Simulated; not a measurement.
# CdTe: stress in a strained cell, part 2 of 2

Aim: deform CdTe (equal xy, yz and zx engineering shear strains of +2 %) and compute stress, forces and field gradients with LAPW, PAW and all-electron datasets made for the crystal.

DFT PBE; a Materials Project cell. «Crystal datasets» are all-electron PAW datasets made for this crystal. The steps go on from the part before.

**5. All-electron PAW on datasets made for the crystal**

input.yaml

```yaml
crystal:
  lattice:
    - [4.6332671542, 0.0463326715, 0.0463326715]
    - [-2.2765083065, 3.9893607223, 0.0169589348]
    - [0.0760243218, 0.0760243218, 7.60243218]
  atoms:
    - { symbol: Cd, position: [0.3333333333, 0.6666666667, 0.00036456] }
    - { symbol: Cd, position: [0.6666666667, 0.3333333333, 0.50036456] }
    - { symbol: Te, position: [0.3333333333, 0.6666666667, 0.37463544] }
    - { symbol: Te, position: [0.6666666667, 0.3333333333, 0.87463544] }
kpoints:
  mp_grid: { grid: [8, 8, 4] }
scf:
  occupations: { method: fermi_dirac, width: 0.01 }
hamiltonian:
  xc: pbe
  pseudopotentials: { kind: all_electron, datasets: crystal }
output:
  forces: true
  stress: true
  eigenvalues: true
  efg: { contact_densities: true }
```

The run is started by

```bash
dft run input.yaml --threads 1 --pin off --max-ram 4096MiB --backend cpu --events-out ev --progress --plain --runs-dir out
```

Output:

```text
hamiltonian.pseudopotentials.datasets: crystal makes datasets for this crystal and solves the spheres of its atoms anew in each pass: cutoff 240.0 eV, the density's 960.0 eV; for an error of 0.50 meV an atom under PBE, 2.0 meV for the cell; an energy difference from a run of another recipe may be off by several times the error for the cell, under r2SCAN by more, where some 0.1 meV an atom stays at smaller errors; Cd in spheres of 1.376 Å, 12 of its electrons in bands, 8 on its site; Te in spheres of 1.376 Å, 6 of its electrons in bands, 10 on its site; only band paths and densities of states list, in semicore columns, the levels of the semicore shells that are solved separately: 4s of Cd, 4p of Cd, 4d of Te
Cd, Te: output.efg is read without spin–orbit coupling, which moves field gradients at and beside such atoms by some per cent and up to a factor of two; PAW files take it under magnetization.noncollinear and magnetization.spin_orbit
Engine: dft
Pseudopotentials: kind: all_electron
Pseudopotential: Cd, paw, valence charge 20, recommended cutoff 240 eV (normal), Koelling and Harmon's equation, gaussian nucleus
Pseudopotential: Te, paw, valence charge 16, recommended cutoff 240 eV (normal), Koelling and Harmon's equation, gaussian nucleus
Functional definition: PBE
  parameter kappa = 0.804
  parameter beta = 0.06672455060314922
  exchange = pbe_x(kappa = kappa, mu = beta*pi^2/3)
  correlation = pbe_c(beta = beta)
Crystal: 4 atoms, lattice volume = 141.296 Å³
Basis set: ecut = 240 eV, 1179 PW (Γ), exchange–correlation on 48×48×80 points (8 copies of the dense FFT grid, shifted against one another)
Bands: 22, of which v1, the nominal top of the filled ones, is band 18 counted from 1 (17 counted from 0)
Symmetry: 1 space group operations
Space group: P1 (ITA 1), of the structure as read, at distance tolerance 5.2e-5 Å
k-points: 132 of 256 (time reversal used)
Non-local potential: Cd, projectors of the file, l = 0: 1, l = 1: 1, l = 2: 2
Non-local potential: Te, projectors of the file, l = 0: 1, l = 1: 1
PAW form: soft (Blöchl's): semilocal exchange-correlation on the pseudo side does not see the compensation charge
PAW one-centre angular grid: Cd, 590 points (default); XC on its mesh's 1869 points in the sphere
PAW one-centre angular grid: Te, 110 points (default); XC on its mesh's 1857 points in the sphere
Initial density: superposition of atomic densities (neutral atoms: chi_scale 0, normalization atom)
Initial wavefunctions: pseudopotential atomic-orbital guess
Functional: x = pbe(κ = 0.804, μ = 0.2195149727645171), c = pbe(β = 0.06672455060314922)
iter 1 solved again at ethr=4.18e-3 eV; its pass at ethr=1.00e-1 eV (dr2=1.50e0 eV) is discarded
SCF iter   1: F=—  HF=-674241.885996 eV  |F-HF|=—  |Δ(HF+E_count)|=         —  Δρ=2.26e-2  dr2=1.45e0  ethr=4.18e-3  ⟨swp⟩=4.4  Hψ=15728  notcnv=0
preconditioner: auto → Resta (q_TF=auto, 2.172 Å⁻¹)  ε∞=4.9  [insulator: Δε(μ)=0.993 eV  Ē_g=9.456 eV  σ=0.010 eV  W_gap=1.00  n_scr=22 (ndim 8)  ℏωp=18.7 eV  f_vac=0.029  D(μ)=0.00/eV (n_scr^D=0)  ε∞_Penn≈4.9]
SCF iter   2: F=—  HF=-674241.488817 eV  |F-HF|=—  |Δ(HF+E_count)|=   3.97e-1  Δρ=1.16e-2  dr2=2.96e-1  ethr=4.02e-3  ⟨swp⟩=2.5  Hψ=5906  notcnv=0  defer=1
iter 3 solved again at ethr=5.35e-5 eV; its pass at ethr=8.21e-4 eV (dr2=1.93e-2 eV) is discarded
SCF iter   3: F=—  HF=-674241.432092 eV  |F-HF|=—  |Δ(HF+E_count)|=   5.67e-2  Δρ=3.52e-3  dr2=1.83e-2  ethr=5.35e-5  ⟨swp⟩=2.8  Hψ=14004  notcnv=0  defer=29
SCF iter   4: F=—  HF=-674241.431401 eV  |F-HF|=—  |Δ(HF+E_count)|=   6.91e-4  Δρ=1.63e-3  dr2=3.10e-3  ethr=5.08e-5  ⟨swp⟩=3.4  Hψ=7983  notcnv=0  defer=35
SCF iter   5: F=—  HF=-674241.435342 eV  |F-HF|=—  |Δ(HF+E_count)|=   3.94e-3  Δρ=4.94e-4  dr2=4.28e-4  ethr=8.62e-6  ⟨swp⟩=3.3  Hψ=6313  notcnv=0  defer=40
SCF iter   6: F=—  HF=-674241.435537 eV  |F-HF|=—  |Δ(HF+E_count)|=   1.95e-4  Δρ=2.22e-4  dr2=1.18e-4  ethr=1.19e-6  ⟨swp⟩=2.7  Hψ=6656  notcnv=0  defer=21
SCF iter   7: F=—  HF=-674241.435695 eV  |F-HF|=—  |Δ(HF+E_count)|=   1.58e-4  Δρ=6.35e-5  dr2=7.52e-6  ethr=3.27e-7  ⟨swp⟩=3.4  Hψ=7007  notcnv=0  defer=29
SCF iter   8: F=—  HF=-674241.435728 eV  |F-HF|=—  |Δ(HF+E_count)|=   3.29e-5  Δρ=1.73e-5  dr2=7.96e-7  ethr=2.09e-8  ⟨swp⟩=3.3  Hψ=6989  notcnv=0  defer=13
SCF iter   9: F=-674241.435730 eV  HF=-674241.435730 eV  |F-HF|=1.02e-7  |Δ(HF+E_count)|=   1.72e-6  Δρ=4.30e-6  dr2=3.57e-8  ethr=2.21e-9  ⟨swp⟩=3.2  Hψ=6786  notcnv=0  defer=7
SCF 1 converged in 9 iterations: F = -674241.435731 eV  dr2 = 3.57e-8
  Residual-converged pass: ⟨swp⟩=4.0  Hψ=7972  notcnv=0  max |occ|·‖R‖ = 6.6e-6 eV (tolerance 6.7e-6 eV)  dr2=3.65e-8  dr2_onsite=1.87e-8  max |Δocc| = 2.2e-19
SCF converged after 9 iterations
Free energy (F): -674241.435731 eV
Harris-Foulkes:  -674241.435730 eV  (|F-HF|=1.02e-7)
Internal energy: -674241.435731 eV  (E = F + TS)
E sigma→0 (E₀):  -674241.435731 eV
Past the cutoff: the bands carry plane waves up to 1.75 times it, of which those up to 1.5 times it add -0.000354 eV an atom, each by itself; the spheres take 0.000422 eV an atom off the energy for waves past 1.75 times it
By the cutoff:   a pressure is off by up to 0.007 GPa (1.2 times the spheres' own share and the shells' term, over an atom's volume, and 0.004 GPa: a bound that held against runs at twice the plane waves)
Past the cutoffs: a stress includes 0.0016 GPa for waves and charges beyond them, in addition to the slope of what the spheres take
In the spheres:  the bands' charges fall short by 3.5e-6 e at most (sound up to 1e-3), those of shells solved beside the bands by 3.6e-7 e (sound up to 5e-4)
Fermi energy:    8.635132 eV
--- Per-component energies (eV) ---
  The terms above E_closure are by the made datasets' own strengths, without shells solved beside the bands.
--- Forces (eV/Å), atoms counted from 1 ---
  atom   1  Cd    -0.14435601    -0.05838254     0.00651124
  atom   2  Cd     0.02099126    -0.06425046     0.00056844
  atom   3  Te    -0.04353413     0.06431791     0.00107737
  atom   4  Te     0.16690682     0.05831951    -0.00818335
  max |Σ_I F_I| component: 2.63e-5 eV/Å
--- Stress (GPa, compression-positive) ---
        1.023212      -0.525280      -0.326139
       -0.525280       1.013661      -0.325367
       -0.326139      -0.325367       1.001034
  P = ⅓ Tr σ = 1.0126 GPa (10.126 kbar)
  It holds what live shells' own plane waves past their cutoff add
--- PAW observables at the nuclei: V_zz in 10²¹ V/m², potentials from the cell's mean, atoms counted from 1 ---
  atom   1  Cd V_zz =    +1.433126   η = 0.9053   by run symmetry: allowed
            electrostatic potential = -7703.796936 V   contact ρ = 1035900.608309 e/Å³
  atom   2  Cd V_zz =    -0.987704   η = 0.3124   by run symmetry: allowed
            electrostatic potential = -7703.798271 V   contact ρ = 1035900.519090 e/Å³
  atom   3  Te V_zz =    +2.193281   η = 0.3034   by run symmetry: allowed
            electrostatic potential = -8645.948865 V   contact ρ = 1468558.011817 e/Å³
  atom   4  Te V_zz =    +1.386156   η = 0.4317   by run symmetry: allowed
            electrostatic potential = -8645.947711 V   contact ρ = 1468558.008574 e/Å³
--- Band table (eV; the first three rows and the last of 132) ---
  k-point 0: bands = ["-2.7140", "-2.3491", "0.0969", "0.0974", "0.1077", "0.1445", "0.1503", "0.3134", "0.3151", "0.3433", "0.3434", "0.6526", "4.0424", "7.5060", "7.5594", "8.1790", "8.2670", "8.3031", "8.9669", "9.9016"]
  k-point 1: bands = ["-2.6590", "-2.3998", "0.1022", "0.1116", "0.1321", "0.1401", "0.1463", "0.3187", "0.3200", "0.3400", "0.3401", "0.5087", "4.5021", "7.0209", "7.6027", "7.6568", "8.1230", "8.1817", "9.9257", "10.0187"]
  k-point 2: bands = ["-2.5292", "-2.5254", "0.1109", "0.1186", "0.1288", "0.1310", "0.2744", "0.2771", "0.3295", "0.3299", "0.3326", "0.3327", "5.6158", "5.6179", "7.8209", "7.8559", "7.9009", "7.9364", "10.2506", "10.2562"]
  k-point 131: bands = ["-2.2849", "-2.2800", "0.1747", "0.1769", "0.2019", "0.2050", "0.2943", "0.2949", "0.3417", "0.3448", "0.7123", "0.7201", "4.1080", "4.1303", "6.9088", "6.9182", "6.9315", "6.9729", "10.4713", "10.4942"]
```


In short: pressure 1.01 GPa; gap on the k mesh 0.66 eV; largest force 0.177 eV/Å; Vzz Cd1 1.43 (η = 0.91), Cd2 -0.99 (η = 0.31), Te3 2.19 (η = 0.30), Te4 1.39 (η = 0.43) (10²¹ V/m²).

**6. Side by side**

Stress (GPa, compression positive):

| method | xx | yy | zz | yz | xz | xy |
| --- | --- | --- | --- | --- | --- | --- |
| LAPW | 1.02 | 1.01 | 1.00 | -0.33 | -0.33 | -0.53 |
| PAW | 1.01 | 1.00 | 0.99 | -0.33 | -0.33 | -0.53 |
| crystal datasets | 1.02 | 1.01 | 1.00 | -0.33 | -0.33 | -0.53 |

Forces (eV/Å):

```csv
atom,LAPW x,LAPW y,LAPW z,PAW x,PAW y,PAW z,crystal datasets x,crystal datasets y,crystal datasets z
Cd1,-0.144,-0.058,0.006,-0.144,-0.058,0.006,-0.144,-0.058,0.007
Cd2,0.021,-0.064,0.001,0.021,-0.064,0.001,0.021,-0.064,0.001
Te3,-0.044,0.064,0.001,-0.044,0.064,0.001,-0.044,0.064,0.001
Te4,0.167,0.058,-0.008,0.167,0.058,-0.008,0.167,0.058,-0.008
```

| method | pressure (GPa) | gap on the k mesh (eV) | largest force (eV/Å) | Vzz Cd1 (10²¹ V/m²) | Vzz Cd2 (10²¹ V/m²) | Vzz Te3 (10²¹ V/m²) | SCF cycles, all passes |
| --- | --- | --- | --- | --- | --- | --- | --- |
| LAPW | 1.01 | 0.66 | 0.177 | – | – | – | 9 |
| PAW | 1.00 | 0.66 | 0.177 | 1.41 | -0.98 | 2.23 | 7 |
| crystal datasets | 1.01 | 0.66 | 0.177 | 1.43 | -0.99 | 2.19 | 9 |

**7. Results**

The summary covers parts 1 to 2.

```
                                 quantity                                           value
                                 pressure  LAPW 1.01, PAW 1.00, crystal datasets 1.01 GPa
largest shear or deviatoric stress (LAPW)                                        0.53 GPa
```

The largest part of the stress beyond the pressure is 0.53 GPa in size, in the xy component; the atoms are carried along and not relaxed. No run of the undeformed cell stands beside it, so the pressure holds what the given cell had before the change. PAW: stress within 0.01 GPa of LAPW, forces within 1 meV/Å. Crystal datasets: stress within 0.01 GPa of LAPW, forces within 1 meV/Å. Spin-orbit coupling is left out, though the cell holds Te; in elements this heavy it can shift bands and gaps by tenths of an eV.

These are semilocal Kohn-Sham gaps, which aren't the measured quantity. Such gaps usually fall short of the measured ones; spin-orbit coupling, left out here, narrows gaps with Te, so the two errors partly cancel.

Run times: 3 timed runs behind this (inputs of 4 atoms) took 1.9 to 10 min of wall time each, on one thread of Intel Xeon Platinum 8259CL (Skylake/Cascade Lake). The hosts were shared, and the program was a development build.
